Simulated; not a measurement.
**MgO: normal modes and further scans**

This session takes MgO and sets out to get the zone-centre phonons and trace the energy along mode 4.

The COD cell was measured well above room temperature, so it is larger than a cold one.

Computed with an electronic-structure code (DFT PBE, scalar-relativistic, plane waves, PAW, unless a step's input says otherwise).

2 further runs of the same task are left out: 2 set aside as unsound or not needed. Runs told in other sessions of the task aren't counted.

**1. The structure to begin with**

It takes space group Fm-3m (No. 225, cubic). The conventional cell has a = 4.254 Å, b = 4.254 Å, c = 4.254 Å, α = 90.00°, β = 90.00°, γ = 90.00°. Around Mg (site symmetry m-3m) lie 6 O at 2.13 Å. O (site symmetry m-3m) is surrounded by 6 Mg at 2.13 Å.

Coordinates:

```xyz
4
Lattice="0.0000 -2.1269 -2.1269 0.0000 2.1269 -2.1269 4.2538 0.0000 0.0000" Properties=species:S:1:pos:R:3 pbc="T T T"
Mg    2.1269    0.0000   -2.1269
Mg    0.0000    0.0000    0.0000
O     0.0000    0.0000   -2.1269
O     2.1269    0.0000    0.0000
```

It is built from the cell relaxed beforehand with the same method (9.62 Å³/atom).

**2. Zero of energy**

The cell is repeated 2 times, 4 atoms in all. The reference gives a free energy of -4988.2777 eV, pressure 0.00 GPa, largest force 0.000 eV/Å and gap on the mesh 4.46 eV. It was computed beforehand with the settings of the runs below.

**3. Zone-centre phonons by finite displacements**

input.yaml

```yaml
crystal:
  lattice:
    - [0.0, -2.1269229054, -2.1269229054]
    - [0.0, 2.1269229054, -2.1269229054]
    - [4.2538458108, 0.0, 0.0]
  atoms:
    - { symbol: Mg, position: [0.5, 0.5, 0.5] }
    - { symbol: Mg, position: [0.0, 0.0, 0.0] }
    - { symbol: O, position: [0.5, 0.5, 0.0] }
    - { symbol: O, position: [0.0, 0.0, 0.5] }
basis:
  ecutwfc: 420
kpoints:
  mp_grid: { grid: [8, 8, 6] }
hamiltonian:
  xc: pbe
scf:
  occupations: { method: gaussian, width: 0.05 }
output:
  eigenvalues: true
phonons:
  method: fd
  supercell: [1, 1, 1]
  amplitude: 0.02
  eigenvectors: true
  dielectric: false
```

On the command line:

```
$ dft run input.yaml --threads 2 --pin off --max-ram 5120MiB --backend cpu --events-out ev --progress --plain --runs-dir out
```

Output, shortened:

```text
Warning: RAYON_NUM_THREADS=2 ignored (pool sized by the plan → 2); use --threads N
[...]
Pseudopotentials: kind: paw
Pseudopotential: Mg, paw, valence charge 10, recommended cutoff 420 eV (normal), Mg.paw
Pseudopotential: O, paw, valence charge 6, recommended cutoff 420 eV (normal), O.paw
Functional definition: PBE
[...]
Crystal: 4 atoms, lattice volume = 38.487 Å³
Basis set: ecut = 420 eV, 727 PW (Γ), exchange–correlation on 48×48×60 points (8 copies of the dense FFT grid, shifted against one another)
Bands: 20, of which v1, the nominal top of the filled ones, is band 16 counted from 1 (15 counted from 0)
Symmetry: 32 space group operations
k-points: 60 of 384
[...]
SCF iter   1: F=—  HF=-4988.277698 eV  |F-HF|=—  |Δ(HF+E_count)|=         —  Δρ=5.23e-4  dr2=1.75e-5  ethr=1.77e-3  ⟨swp⟩=5.2  Hψ=5298  notcnv=0
[...]
Symmetry: 2 space group operations
[...]
SCF iter   6: F=-4988.276067 eV  HF=-4988.276067 eV  |F-HF|=3.73e-11  |Δ(HF+E_count)|=   2.10e-9  Δρ=4.94e-7  dr2=2.46e-11  ethr=1.00e-12  ⟨swp⟩=5.0  Hψ=8866  notcnv=0
[...]
SCF converged after 6 iterations
Free energy (F): -4988.277712 eV
[...]
E sigma→0 (E₀):  -4988.277712 eV
Fermi energy:    10.003867 eV
[...]
--- Forces (eV/Å), atoms counted from 1 ---
  atom   1  Mg    -0.00000000     0.00000000    -0.00000000
  atom   2  Mg     0.00000000    -0.00000000     0.00000000
  atom   3  O      0.00000000    -0.00000000    -0.00000000
  atom   4  O      0.00000000    -0.00000000     0.00000000
[...]
--- Band table (eV; the first three rows and the last of 60) ---
  k-point 0: bands = ["-64.6291", "-64.6192", "-31.4186", "-31.3793", "-31.3793", "-31.3536", "-31.3536", "-31.3536", "-9.3316", "-7.8778", "3.8398", "6.4735", "6.4735", "7.7734", "7.7734", "7.7734", "12.2338", "16.8802", "17.4475", "20.5693"]
[...]
--- Phonons: 2 displaced members + reference (amplitude 0.02 Å, Σ member SCF iterations 13) ---
  symmetry images taken by strict's conditions (phonons.symmetry_images: auto; settled by no image being taken that strict refuses)
  ASR residual: 1.347e-3 → 0.000e0 eV/Å²; symmetrization residual: 4.255e-4 eV/Å²
  largest component of a force at the reference: 3.0e-30 eV/Å
  ASR residual per site (eV/Å²): 1.35e-3 1.35e-3 1.03e-3 1.03e-3
  Γ frequencies (cm⁻¹): 0.00 0.00 0.00 279.58 279.58 364.70 364.94 364.94 400.09 418.22 418.22 525.77
  density of states and harmonic sums: on the 20×20×15 q-mesh, interpolated from the force constants of a 1×1×1 supercell (no non-analytic term)
  largest difference from the sums on the solved wave vectors: F 3.36e-1 eV, S 5.95e-4 and C_V 2.58e-4 eV/K
[...]
```

It took 6 s on 2 threads of Oxide Virtual Turin-like (Zen 5), shared host; peak memory 0.44 GiB.

Wavenumbers in cm⁻¹, from the file of eigenvectors (i: imaginary; no LO–TO term): 1: 0, 2: 0, 3: 0, 4: 280, 5: 280, 6: 365, 7: 365, 8: 365, 9: 400, 10: 418, 11: 418, 12: 526. The cell doubles the primitive one, so its zone centre also holds the primitive cell's point q = (0, 1/2, 1/2). Three modes near zero are the rigid translations.

**4. Setting up freezing in a mode**

Mode 4 of the phonon run on this cell, counted from the lowest, is frozen in: each atom moves by x times its row below, so x is the largest displacement.

```
atom     ux      uy     uz
 Mg1  0.000   1.000  0.000
 Mg2  0.000  -1.000  0.000
  O3  0.000  -0.490  0.000
  O4  0.000   0.490  0.000
```

**5. x = -0.300 Å**

input.yaml

```yaml
crystal:
  lattice:
    - [0.0, -2.1269229054, -2.1269229054]
    - [0.0, 2.1269229054, -2.1269229054]
    - [4.2538458108, 0.0, 0.0]
  atoms:
    - { symbol: Mg, position: [0.570524418, 0.429475582, 0.5] }
    - { symbol: Mg, position: [-0.070524418, 0.070524418, 0.0] }
    - { symbol: O, position: [0.465452325, 0.534547675, 0.0] }
    - { symbol: O, position: [0.034547675, -0.034547675, 0.5] }
basis:
  ecutwfc: 420
kpoints:
  mp_grid: { grid: [8, 8, 6] }
hamiltonian:
  xc: pbe
scf:
  occupations: { method: gaussian, width: 0.05 }
output:
  forces: true
  stress: true
  eigenvalues: true
  write_density: true
  write_potential: true
  elf: true
  volumetric_format: npy
```

On the command line:

```
$ dft run input.yaml --threads 2 --pin off --max-ram 5120MiB --backend cpu --events-out ev --progress --plain --runs-dir out
```

Output, shortened:

```text
Warning: RAYON_NUM_THREADS=2 ignored (pool sized by the plan → 2); use --threads N
[...]
[... 4 set-up lines as earlier in the session ...]
[...]
Crystal: 4 atoms, lattice volume = 38.487 Å³
Basis set: ecut = 420 eV, 727 PW (Γ), exchange–correlation on 48×48×60 points (8 copies of the dense FFT grid, shifted against one another)
Bands: 20, of which v1, the nominal top of the filled ones, is band 16 counted from 1 (15 counted from 0)
Symmetry: 8 space group operations
Space group: Cmcm (ITA 63), of the structure as read, at distance tolerance 3.4e-5 Å
k-points: 84 of 384
[...]
SCF iter   1: F=—  HF=-4987.524841 eV  |F-HF|=—  |Δ(HF+E_count)|=         —  Δρ=1.16e-3  dr2=3.26e-4  ethr=1.77e-3  ⟨swp⟩=5.6  Hψ=7778  notcnv=0
[...]
SCF iter   6: F=-4987.525028 eV  HF=-4987.525028 eV  |F-HF|=1.00e-11  |Δ(HF+E_count)|=   1.37e-9  Δρ=2.49e-7  dr2=8.80e-12  ethr=2.30e-12  ⟨swp⟩=4.8  Hψ=8627  notcnv=0
[...]
SCF converged after 6 iterations
Free energy (F): -4987.525028 eV
[...]
E sigma→0 (E₀):  -4987.525028 eV
Fermi energy:    9.985750 eV
[...]
--- Forces (eV/Å), atoms counted from 1 ---
  atom   1  Mg     0.00000000     2.31631995     0.00000000
  atom   2  Mg     0.00000000    -2.31631995     0.00000000
  atom   3  O      0.00000000    -0.53630032     0.00000000
  atom   4  O      0.00000000     0.53630032     0.00000000
[...]
--- Stress (GPa, compression-positive) ---
        7.050594       0.000000       0.000000
        0.000000       6.225641       0.000000
        0.000000       0.000000      -4.057037
  P = ⅓ Tr σ = 3.0731 GPa (30.731 kbar)
--- Band table (eV; the first three rows and the last of 84) ---
  k-point 0: bands = ["-64.7691", "-64.7504", "-31.6058", "-31.5115", "-31.4924", "-31.4904", "-31.4806", "-31.4743", "-9.2886", "-7.7987", "3.9159", "6.5254", "6.5407", "7.7202", "7.7568", "7.9241", "12.0474", "17.0701", "17.2869", "19.6118"]
[...]
```

Run time: 1.7 s. Hardware: 2 threads of Oxide Virtual Turin-like (Zen 5), shared host; peak memory 0.38 GiB.

The maps below are laid out on this run's own conventional cell (a, b, c = 4.254, 4.254, 4.254 Å).

Density in a lattice plane of the grid's cell (edges 4.25 and 4.25 Å, at 0.000 of the third edge), which holds Mg and O.

Values in e/Å³, 12 rows by 12 columns:
```
 6.04  0.52  0.15  0.39  1.51  4.15  4.62  1.93  0.56  0.35  3.52 11.63
 0.49  0.15  0.11  0.20  0.51  1.10  1.24  0.68  0.30  0.16  0.33  0.86
 0.33  0.28  0.17  0.13  0.17  0.28  0.33  0.26  0.16  0.12  0.16  0.26
 1.24  1.10  0.51  0.20  0.11  0.15  0.49  0.86  0.33  0.16  0.30  0.68
 4.62  4.15  1.51  0.39  0.15  0.52  6.04 11.63  3.52  0.35  0.56  1.93
 7.16  6.72  2.49  0.53  0.19  1.36 16.19 29.51  9.55  0.65  0.76  3.13
 4.62  4.15  1.51  0.39  0.15  0.52  6.04 11.63  3.52  0.35  0.56  1.93
 1.24  1.10  0.51  0.20  0.11  0.15  0.49  0.86  0.33  0.16  0.30  0.68
 0.33  0.28  0.17  0.13  0.17  0.28  0.33  0.26  0.16  0.12  0.16  0.26
 0.49  0.15  0.11  0.20  0.51  1.10  1.24  0.68  0.30  0.16  0.33  0.86
 6.04  0.52  0.15  0.39  1.51  4.15  4.62  1.93  0.56  0.35  3.52 11.63
16.19  1.36  0.19  0.53  2.49  6.72  7.16  3.13  0.76  0.65  9.55 29.51
```
Columns run along the first of these edges and rows up along the second, over one cell in 12 and 12 even steps from the bottom left corner. Atoms in the plane (fractional): Mg at (0.57, 0.50), Mg at (0.93, 0.00), O at (0.47, 0.00), O at (0.03, 0.50).

ELF in the same plane.

Values, 12 rows by 12 columns:
```
0.42 0.14 0.09 0.60 0.82 0.74 0.70 0.82 0.62 0.11 0.35 0.39
0.12 0.04 0.06 0.27 0.64 0.79 0.82 0.77 0.52 0.10 0.09 0.18
0.38 0.42 0.21 0.08 0.21 0.42 0.38 0.27 0.16 0.10 0.16 0.27
0.82 0.79 0.64 0.27 0.06 0.04 0.12 0.18 0.09 0.10 0.52 0.77
0.70 0.74 0.82 0.60 0.09 0.14 0.42 0.39 0.35 0.11 0.62 0.82
0.31 0.47 0.82 0.70 0.11 0.25 0.33 0.19 0.38 0.15 0.62 0.78
0.70 0.74 0.82 0.60 0.09 0.14 0.42 0.39 0.35 0.11 0.62 0.82
0.82 0.79 0.64 0.27 0.06 0.04 0.12 0.18 0.09 0.10 0.52 0.77
0.38 0.42 0.21 0.08 0.21 0.42 0.38 0.27 0.16 0.10 0.16 0.27
0.12 0.04 0.06 0.27 0.64 0.79 0.82 0.77 0.52 0.10 0.09 0.18
0.42 0.14 0.09 0.60 0.82 0.74 0.70 0.82 0.62 0.11 0.35 0.39
0.33 0.25 0.11 0.70 0.82 0.47 0.31 0.78 0.62 0.15 0.38 0.19
```
Columns run along the first of these edges and rows up along the second, over one cell in 12 and 12 even steps from the bottom left corner. Atoms in the plane (fractional): Mg at (0.57, 0.50), Mg at (0.93, 0.00), O at (0.47, 0.00), O at (0.03, 0.50).

Both are smooth fields of the valence electrons: close to the nuclei they are not physical.

Maxima of ELF outside the ion cores: 0.85 in the shell around O, 0.6 Å from O.

**6. x = 0.225 Å**

input.yaml

```yaml
crystal:
  lattice:
    - [0.0, -2.1269229054, -2.1269229054]
    - [0.0, 2.1269229054, -2.1269229054]
    - [4.2538458108, 0.0, 0.0]
  atoms:
    - { symbol: Mg, position: [0.4471066865, 0.5528933135, 0.5] }
    - { symbol: Mg, position: [0.0528933135, -0.0528933135, 0.0] }
    - { symbol: O, position: [0.5259107562, 0.4740892438, 0.0] }
    - { symbol: O, position: [-0.0259107562, 0.0259107562, 0.5] }
basis:
  ecutwfc: 420
kpoints:
  mp_grid: { grid: [8, 8, 6] }
hamiltonian:
  xc: pbe
scf:
  occupations: { method: gaussian, width: 0.05 }
output:
  forces: true
  stress: true
  eigenvalues: true
  write_density: true
  write_potential: true
  elf: true
  volumetric_format: npy
```

On the command line:

```
$ dft run input.yaml --threads 2 --pin off --max-ram 5120MiB --backend cpu --events-out ev --progress --plain --runs-dir out
```

Output, shortened:

```text
[...]
SCF converged after 6 iterations
Free energy (F): -4987.859886 eV
[...]
E sigma→0 (E₀):  -4987.859886 eV
Fermi energy:    9.993995 eV
[...]
--- Forces (eV/Å), atoms counted from 1 ---
  atom   1  Mg     0.00000000    -1.67044053     0.00000000
  atom   2  Mg     0.00000000     1.67044053     0.00000000
  atom   3  O      0.00000000     0.45027609     0.00000000
  atom   4  O      0.00000000    -0.45027609     0.00000000
[...]
--- Stress (GPa, compression-positive) ---
        3.737595       0.000000       0.000000
        0.000000       3.602597       0.000000
        0.000000       0.000000      -2.325092
  P = ⅓ Tr σ = 1.6717 GPa (16.717 kbar)
--- Band table (eV; the first three rows and the last of 84) ---
  k-point 0: bands = ["-64.7067", "-64.6922", "-31.5213", "-31.4537", "-31.4408", "-31.4312", "-31.4241", "-31.4205", "-9.3070", "-7.8327", "3.8837", "6.5020", "6.5119", "7.7411", "7.7652", "7.8581", "12.1298", "16.9860", "17.3495", "19.9438"]
[...]
```

It took 2.1 s on 2 threads of Oxide Virtual Turin-like (Zen 5), shared host; peak memory 0.38 GiB.

The maps below are laid out on this run's own conventional cell (a, b, c = 4.254, 4.254, 4.254 Å).

Density in a lattice plane of the grid's cell (edges 4.25 and 4.25 Å, at 0.000 of the third edge), which holds Mg and O.

Ten even steps from '0' (0.12 e/Å³) to '9' (30.27 e/Å³):
```
576310000001221100000002
122100000000111000000000
000000000000000000000000
000000000000000000000000
000000000000000000000000
000000000000000000000000
000000000000000000000000
100000000122100000000011
210000001367520000000112
211000001589730000000122
210000001367520000000112
100000000122100000000011
000000000000000000000000
000000000000000000000000
000000000000000000000000
000000000000000000000000
000000000000000000000000
122100000000111000000000
576310000001221100000002
798510000011222100000003
```
Columns run along the first of these edges and rows up along the second, over one cell in 24 and 20 even steps from the bottom left corner. Atoms in the plane (fractional): Mg at (0.45, 0.50), Mg at (0.05, 0.00), O at (0.53, 0.00), O at (0.97, 0.50).

ELF in the same plane.

Ten even steps from '0' (0.03) to '9' (0.83):
```
323431148997557999730034
444420148999999998520013
222100137899999986310001
000000024678888753100000
433211011233444321012344
887642000000000000135788
999873100122210001368999
999984102444431002589999
579984113432343003799975
269984124321343103799862
579984113432343003799975
999984102444431002589999
999873100122210001368999
887642000000000000135788
433211011233444321012344
000000024678888753100000
222100137899999986310001
444420148999999998520013
323431148997557999730034
312342148996226899730134
```
Columns run along the first of these edges and rows up along the second, over one cell in 24 and 20 even steps from the bottom left corner. Atoms in the plane (fractional): Mg at (0.45, 0.50), Mg at (0.05, 0.00), O at (0.53, 0.00), O at (0.97, 0.50).

Both are smooth fields of the valence electrons: close to the nuclei they are not physical.

Maxima of ELF outside the ion cores: 0.84 in the shell around O, 0.7 Å from O.

**7. At x = -0.150 Å**

input.yaml

```yaml
crystal:
  lattice:
    - [0.0, -2.1269229054, -2.1269229054]
    - [0.0, 2.1269229054, -2.1269229054]
    - [4.2538458108, 0.0, 0.0]
  atoms:
    - { symbol: Mg, position: [0.535262209, 0.464737791, 0.5] }
    - { symbol: Mg, position: [-0.035262209, 0.035262209, 0.0] }
    - { symbol: O, position: [0.4827261625, 0.5172738375, 0.0] }
    - { symbol: O, position: [0.0172738375, -0.0172738375, 0.5] }
basis:
  ecutwfc: 420
kpoints:
  mp_grid: { grid: [8, 8, 6] }
hamiltonian:
  xc: pbe
scf:
  occupations: { method: gaussian, width: 0.05 }
output:
  forces: true
  stress: true
  eigenvalues: true
```

On the command line:

```
$ dft run input.yaml --threads 2 --pin off --max-ram 5120MiB --backend cpu --events-out ev --progress --plain --runs-dir out
```

Output, shortened:

```text
Warning: RAYON_NUM_THREADS=2 ignored (pool sized by the plan → 2); use --threads N
[...]
[... 4 set-up lines as earlier in the session ...]
[...]
Crystal: 4 atoms, lattice volume = 38.487 Å³
Basis set: ecut = 420 eV, 727 PW (Γ), exchange–correlation on 48×48×60 points (8 copies of the dense FFT grid, shifted against one another)
Bands: 20, of which v1, the nominal top of the filled ones, is band 16 counted from 1 (15 counted from 0)
[... 2 set-up lines as earlier in the session ...]
k-points: 84 of 384
[...]
SCF iter   1: F=—  HF=-4988.093829 eV  |F-HF|=—  |Δ(HF+E_count)|=         —  Δρ=6.28e-4  dr2=5.32e-5  ethr=1.77e-3  ⟨swp⟩=5.4  Hψ=7541  notcnv=0
[...]
SCF iter   6: F=-4988.093994 eV  HF=-4988.093994 eV  |F-HF|=3.37e-11  |Δ(HF+E_count)|=  6.72e-10  Δρ=3.58e-7  dr2=1.91e-11  ethr=1.00e-12  ⟨swp⟩=1.0  Hψ=4368  notcnv=0
[...]
SCF converged after 6 iterations
Free energy (F): -4988.093994 eV
[...]
E sigma→0 (E₀):  -4988.093994 eV
Fermi energy:    9.999442 eV
[...]
--- Forces (eV/Å), atoms counted from 1 ---
  atom   1  Mg     0.00000000     1.07813123     0.00000000
  atom   2  Mg     0.00000000    -1.07813123     0.00000000
  atom   3  O      0.00000000    -0.32198629     0.00000000
  atom   4  O      0.00000000     0.32198629     0.00000000
[...]
--- Stress (GPa, compression-positive) ---
        1.578339       0.000000       0.000000
        0.000000       1.636166       0.000000
        0.000000       0.000000      -1.049512
  P = ⅓ Tr σ = 0.7217 GPa (7.217 kbar)
--- Band table (eV; the first three rows and the last of 84) ---
  k-point 0: bands = ["-64.6631", "-64.6513", "-31.4633", "-31.4123", "-31.4062", "-31.3879", "-31.3846", "-31.3829", "-9.3205", "-7.8575", "3.8596", "6.4860", "6.4908", "7.7581", "7.7701", "7.8110", "12.1879", "16.9270", "17.4013", "20.2499"]
[...]
```

Wall time 1.2 s (2 threads of Oxide Virtual Turin-like (Zen 5), shared host); peak memory 0.38 GiB.

**8. x = 0.075 Å**

input.yaml

```yaml
crystal:
  lattice:
    - [0.0, -2.1269229054, -2.1269229054]
    - [0.0, 2.1269229054, -2.1269229054]
    - [4.2538458108, 0.0, 0.0]
  atoms:
    - { symbol: Mg, position: [0.4823688955, 0.5176311045, 0.5] }
    - { symbol: Mg, position: [0.0176311045, -0.0176311045, 0.0] }
    - { symbol: O, position: [0.5086369187, 0.4913630813, 0.0] }
    - { symbol: O, position: [-0.0086369187, 0.0086369187, 0.5] }
basis:
  ecutwfc: 420
kpoints:
  mp_grid: { grid: [8, 8, 6] }
hamiltonian:
  xc: pbe
scf:
  occupations: { method: gaussian, width: 0.05 }
output:
  forces: true
  stress: true
  eigenvalues: true
```

On the command line:

```
$ dft run input.yaml --threads 2 --pin off --max-ram 5120MiB --backend cpu --events-out ev --progress --plain --runs-dir out
```

Output, shortened:

```text
Warning: RAYON_NUM_THREADS=2 ignored (pool sized by the plan → 2); use --threads N
[...]
[... 4 set-up lines as earlier in the session ...]
[...]
Crystal: 4 atoms, lattice volume = 38.487 Å³
Basis set: ecut = 420 eV, 727 PW (Γ), exchange–correlation on 48×48×60 points (8 copies of the dense FFT grid, shifted against one another)
Bands: 20, of which v1, the nominal top of the filled ones, is band 16 counted from 1 (15 counted from 0)
[... 2 set-up lines as earlier in the session ...]
k-points: 84 of 384
[...]
SCF iter   1: F=—  HF=-4988.231941 eV  |F-HF|=—  |Δ(HF+E_count)|=         —  Δρ=5.45e-4  dr2=2.42e-5  ethr=1.77e-3  ⟨swp⟩=5.4  Hψ=7452  notcnv=0
[...]
SCF iter   6: F=-4988.232103 eV  HF=-4988.232103 eV  |F-HF|=1.73e-11  |Δ(HF+E_count)|=  3.98e-10  Δρ=2.57e-7  dr2=8.13e-12  ethr=1.13e-12  ⟨swp⟩=1.0  Hψ=4786  notcnv=0
[...]
SCF converged after 6 iterations
Free energy (F): -4988.232103 eV
[...]
E sigma→0 (E₀):  -4988.232103 eV
Fermi energy:    10.002546 eV
[...]
--- Forces (eV/Å), atoms counted from 1 ---
  atom   1  Mg     0.00000000    -0.52763204     0.00000000
  atom   2  Mg     0.00000000     0.52763204     0.00000000
  atom   3  O      0.00000000     0.16729573     0.00000000
  atom   4  O      0.00000000    -0.16729573     0.00000000
[...]
--- Stress (GPa, compression-positive) ---
        0.377281       0.000000       0.000000
        0.000000       0.411864       0.000000
        0.000000       0.000000      -0.267823
  P = ⅓ Tr σ = 0.1738 GPa (1.738 kbar)
--- Band table (eV; the first three rows and the last of 84) ---
  k-point 0: bands = ["-64.6375", "-64.6272", "-31.4296", "-31.3875", "-31.3860", "-31.3621", "-31.3613", "-31.3609", "-9.3288", "-7.8727", "3.8448", "6.4766", "6.4779", "7.7694", "7.7726", "7.7827", "12.2223", "16.8919", "17.4355", "20.4805"]
[...]
```

It took 1.3 s on 2 threads of Oxide Virtual Turin-like (Zen 5), shared host; peak memory 0.38 GiB.

**9. At x = 0.263 Å**

input.yaml

```yaml
crystal:
  lattice:
    - [0.0, -2.1269229054, -2.1269229054]
    - [0.0, 2.1269229054, -2.1269229054]
    - [4.2538458108, 0.0, 0.0]
  atoms:
    - { symbol: Mg, position: [0.4382911343, 0.5617088657, 0.5] }
    - { symbol: Mg, position: [0.0617088657, -0.0617088657, 0.0] }
    - { symbol: O, position: [0.5302292156, 0.4697707844, 0.0] }
    - { symbol: O, position: [-0.0302292156, 0.0302292156, 0.5] }
basis:
  ecutwfc: 420
kpoints:
  mp_grid: { grid: [8, 8, 6] }
hamiltonian:
  xc: pbe
scf:
  occupations: { method: gaussian, width: 0.05 }
output:
  forces: true
  stress: true
  eigenvalues: true
```

On the command line:

```
$ dft run input.yaml --threads 2 --pin off --max-ram 5120MiB --backend cpu --events-out ev --progress --plain --runs-dir out
```

Output, shortened:

```text
Warning: RAYON_NUM_THREADS=2 ignored (pool sized by the plan → 2); use --threads N
[...]
[... 4 set-up lines as earlier in the session ...]
[...]
Crystal: 4 atoms, lattice volume = 38.487 Å³
Basis set: ecut = 420 eV, 727 PW (Γ), exchange–correlation on 48×48×60 points (8 copies of the dense FFT grid, shifted against one another)
Bands: 20, of which v1, the nominal top of the filled ones, is band 16 counted from 1 (15 counted from 0)
[... 2 set-up lines as earlier in the session ...]
k-points: 84 of 384
[...]
SCF iter   1: F=—  HF=-4987.705065 eV  |F-HF|=—  |Δ(HF+E_count)|=         —  Δρ=9.65e-4  dr2=2.00e-4  ethr=1.77e-3  ⟨swp⟩=5.5  Hψ=7665  notcnv=0
[...]
SCF iter   6: F=-4987.705360 eV  HF=-4987.705360 eV  |F-HF|=2.46e-11  |Δ(HF+E_count)|=   1.23e-9  Δρ=3.28e-7  dr2=1.46e-11  ethr=1.99e-12  ⟨swp⟩=1.2  Hψ=4425  notcnv=0
[...]
SCF converged after 6 iterations
Free energy (F): -4987.705360 eV
[...]
E sigma→0 (E₀):  -4987.705360 eV
Fermi energy:    9.990259 eV
[...]
--- Forces (eV/Å), atoms counted from 1 ---
  atom   1  Mg     0.00000000    -1.98629319     0.00000000
  atom   2  Mg     0.00000000     1.98629319     0.00000000
  atom   3  O      0.00000000     0.49965926     0.00000000
  atom   4  O      0.00000000    -0.49965926     0.00000000
[...]
--- Stress (GPa, compression-positive) ---
        5.236813       0.000000       0.000000
        0.000000       4.837328       0.000000
        0.000000       0.000000      -3.136772
  P = ⅓ Tr σ = 2.3125 GPa (23.125 kbar)
--- Band table (eV; the first three rows and the last of 84) ---
  k-point 0: bands = ["-64.7355", "-64.7191", "-31.5601", "-31.4805", "-31.4637", "-31.4596", "-31.4501", "-31.4453", "-9.2983", "-7.8168", "3.8989", "6.5128", "6.5254", "7.7310", "7.7615", "7.8888", "12.0917", "17.0248", "17.3190", "19.7789"]
[...]
```

Run time: 1.3 s. Hardware: 2 threads of Oxide Virtual Turin-like (Zen 5), shared host; peak memory 0.38 GiB.

(Continued in part 2 of 2.)
